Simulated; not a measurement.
**Cu(PMe2H)H (C₂H₈CuP): inputs that go wrong**

Aim: try 2 inputs for Cu(PMe2H)H (C₂H₈CuP) as typed, read how each ends, and find what has to change.

Method: the settings change from run to run; program: unnamed code, Gaussian basis.

## (1) The geometry

The geometry comes from an earlier relaxation with PBE-D4/def2-SVP; it is a stationary point, not always the lowest conformer.

12 atoms, charge 0, spin multiplicity 1.

Atoms are counted from 1 here; the program's logs count them from 0.

Bond lengths: Cu1–P2 2.202 Å, Cu1–H12 1.528 Å, P2–C3 1.849 Å, P2–C4 1.849 Å, P2–H5 1.437 Å, C3–H6 1.108 Å, C3–H7 1.108 Å, C3–H8 1.108 Å, C4–H9 1.108 Å, C4–H10 1.108 Å, C4–H11 1.108 Å. Angles: P2–Cu1–H12 177.3°, Cu1–P2–C3 116.0°, Cu1–P2–C4 116.0°, Cu1–P2–H5 118.4°, C3–P2–C4 103.5°, C3–P2–H5 100.2°, C4–P2–H5 100.2°, P2–C3–H6 109.2°, P2–C3–H7 112.3°, P2–C3–H8 108.6°, H6–C3–H7 109.5°, H6–C3–H8 107.9°, H7–C3–H8 109.4°, P2–C4–H9 108.6°, P2–C4–H10 109.2°, P2–C4–H11 112.3°, H9–C4–H10 107.9°, H9–C4–H11 109.4° and more.

## (2) Attempt 1

in.yaml reads:

```yaml
crystal:
  periodic: [false, false, false]
  atoms:
    - {symbol: Cu, position_ang: [1.665033, 0.118974, -5.093010]}
    - {symbol: P, position_ang: [1.189256, 0.053285, -0.271544]}
    - {symbol: C, position_ang: [-0.892612, 3.145758, 1.355476]}
    - {symbol: C, position_ang: [-0.619355, -3.235413, 1.296417]}
    - {symbol: H, position_ang: [3.806190, 0.148809, 1.501098]}
    - {symbol: H, position_ang: [0.223321, 5.240458, 0.801599]}
    - {symbol: H, position_ang: [-1.096537, 2.949289, 3.777540]}
    - {symbol: H, position_ang: [-3.117063, 3.195627, 0.358642]}
    - {symbol: H, position_ang: [-2.831442, -3.458085, 0.295711]}
    - {symbol: H, position_ang: [0.672365, -5.216184, 0.706517]}
    - {symbol: H, position_ang: [-0.838945, -3.100994, 3.721380]}
    - {symbol: H, position_ang: [1.839812, 0.158500, -8.449848]}
basis:
  gaussian: {orbitals: cc-pVDZ}
hamiltonian: {xc: {name: B2GP-PLYP}}
scf: {lower_state_search: full}
output: {forces: true}
```

Started as:

```console
$ dft run in.yaml --threads 4 --pin off --events-out ev --progress --plain --max-ram 3916MiB
```

The log of the run (excerpt; [...] marks lines left out):

```text
Functional definition: B2GP-PLYP
  name "B2GP-PLYP"
  cite "Karton, Tarnopolsky, Lamère, Schatz & Martin, J. Phys. Chem. A 112, 12868 (2008) doi:10.1021/jp801805p"
  cite "Becke, Phys. Rev. A 38, 3098 (1988) doi:10.1103/PhysRevA.38.3098"
  cite "Lee, Yang & Parr, Phys. Rev. B 37, 785 (1988) doi:10.1103/PhysRevB.37.785"
[...]
1281 factors; integrals over basis functions are off by at most 6.3e-4 eV
[...]
mean field -56055.99462897 eV, -2060.0198064968 hartree, gradient 3.0e-6 eV, S^2 0.000000; 8 other end points of the search recorded, 0 dependent functions left out; unrestricted orbitals would lower it
12 core orbitals not correlated: weight in the atoms' cores, before any rotation towards them, 1.000 or more for the frozen orbitals, at most 0.000 for the correlated occupied ones
reference -56055.99494924 eV, -2060.0198182664 hartree; 20, 20 occupied and 97, 97 virtual orbitals, 1281 factors
second order -46.66441671 eV of doubles, -0.00000000 eV of singles
[...]
Total energy: -56072.79413925 eV, -2060.6371771126 hartree
Atom 0 at     1.665033     0.118974    -5.093010 Å, force     0.041716     0.008464    -0.696758 eV/Å
Atom 1 at     1.189256     0.053285    -0.271544 Å, force     0.816057     0.028108     0.734839 eV/Å
Atom 2 at    -0.892612     3.145758     1.355476 Å, force    -0.916209     0.991066     0.655324 eV/Å
Atom 3 at    -0.619355    -3.235413     1.296417 Å, force    -0.827171    -1.077777     0.636323 eV/Å
Atom 4 at     3.806190     0.148809     1.501098 Å, force    -0.993558    -0.035980    -0.703612 eV/Å
Atom 5 at     0.223321     5.240458     0.801599 Å, force    -0.792196    -1.356028     0.411741 eV/Å
Atom 6 at    -1.096537     2.949289     3.777540 Å, force     0.086600     0.292505    -1.992960 eV/Å
Atom 7 at    -3.117063     3.195627     0.358642 Å, force     1.710315     0.054805     0.857193 eV/Å
Atom 8 at    -2.831442    -3.458085     0.295711 Å, force     1.708519     0.076790     0.858317 eV/Å
Atom 9 at     0.672365    -5.216184     0.706517 Å, force    -0.905750     1.275346     0.434970 eV/Å
Atom 10 at    -0.838945    -3.100994     3.721380 Å, force     0.111030    -0.247949    -1.997876 eV/Å
Atom 11 at     1.839812     0.158500    -8.449848 Å, force    -0.039352    -0.009349     0.802498 eV/Å
Dipole moment:     0.591024     0.036028    -1.164575 e Å
```

Wall time 20 s (4 threads of Arm Neoverse V1, shared host).

Diagnosis: It ended without an error, which proves nothing about the input. The geometry is stretched to more than twice its size. The shortest distance is 2.44 Å (C3–H6), against 1.11 Å in the relaxed molecule. Its energy is no property of the relaxed molecule. Fix: use the relaxed coordinates.

## (3) Attempt 2

in.yaml reads:

```yaml
crystal:
  periodic: [false, false, false]
  atoms:
    - {symbol: Cu, position_ang: [0.756833, 0.054079, -2.315004]}
    - {symbol: P, position_ang: [0.540571, 0.024220, -0.123429]}
    - {symbol: C, position_ang: [-0.405733, 1.429890, 0.616126]}
    - {symbol: C, position_ang: [-0.281525, -1.470642, 0.589280]}
    - {symbol: H, position_ang: [1.730086, 0.067640, 0.682317]}
    - {symbol: H, position_ang: [0.101509, 2.382026, 0.364363]}
    - {symbol: H, position_ang: [-0.498426, 1.340586, 1.717063]}
    - {symbol: H, position_ang: [-1.416847, 1.452558, 0.163019]}
    - {symbol: H, position_ang: [-1.287019, -1.571857, 0.134414]}
    - {symbol: H, position_ang: [0.305620, -2.370993, 0.321144]}
    - {symbol: H, position_ang: [-0.381339, -1.409543, 1.691536]}
    - {symbol: H, position_ang: [0.836278, 0.072045, -3.840840]}
basis:
  gaussian: {orbitals: "6-311G**", nuclear_model: gaussian, point_charges: [{charge: 0.50, position_ang: [4.537, -0.143, -0.492]}]}
hamiltonian: {xc: {name: HSE06}, dispersion: d4}
scf: {omitted_lower_state_checks: [starts]}
```

The command is unchanged.

The log of the run:

```text
Error: <dir> can't be read: No such file or directory (os error 2)
```

Wall time 0.05 s (4 threads of Arm Neoverse V1, shared host).

**Diagnosis.** Nothing was computed: the input was turned down at the start. It says: «<dir> can't be read: No such file or directory (os error 2)» The basis set isn't in the library under that name. What to do: choose a basis that the program's library holds for every element.

## (4) Summary

```
attempt              level      ended                                                  cause    time
      1  B2GP-PLYP/cc-pVDZ  converged  the geometry is stretched to more than twice its size    20 s
      2     HSE06/6-311G**    refused     the basis set isn't in the library under that name  0.05 s
```

**Reading.** 1 converged, 1 refused. A refusal costs next to no computing time. The dangerous case is the input that converges on a wrong geometry, charge, spin, basis or grid: often only a look at the input shows it.
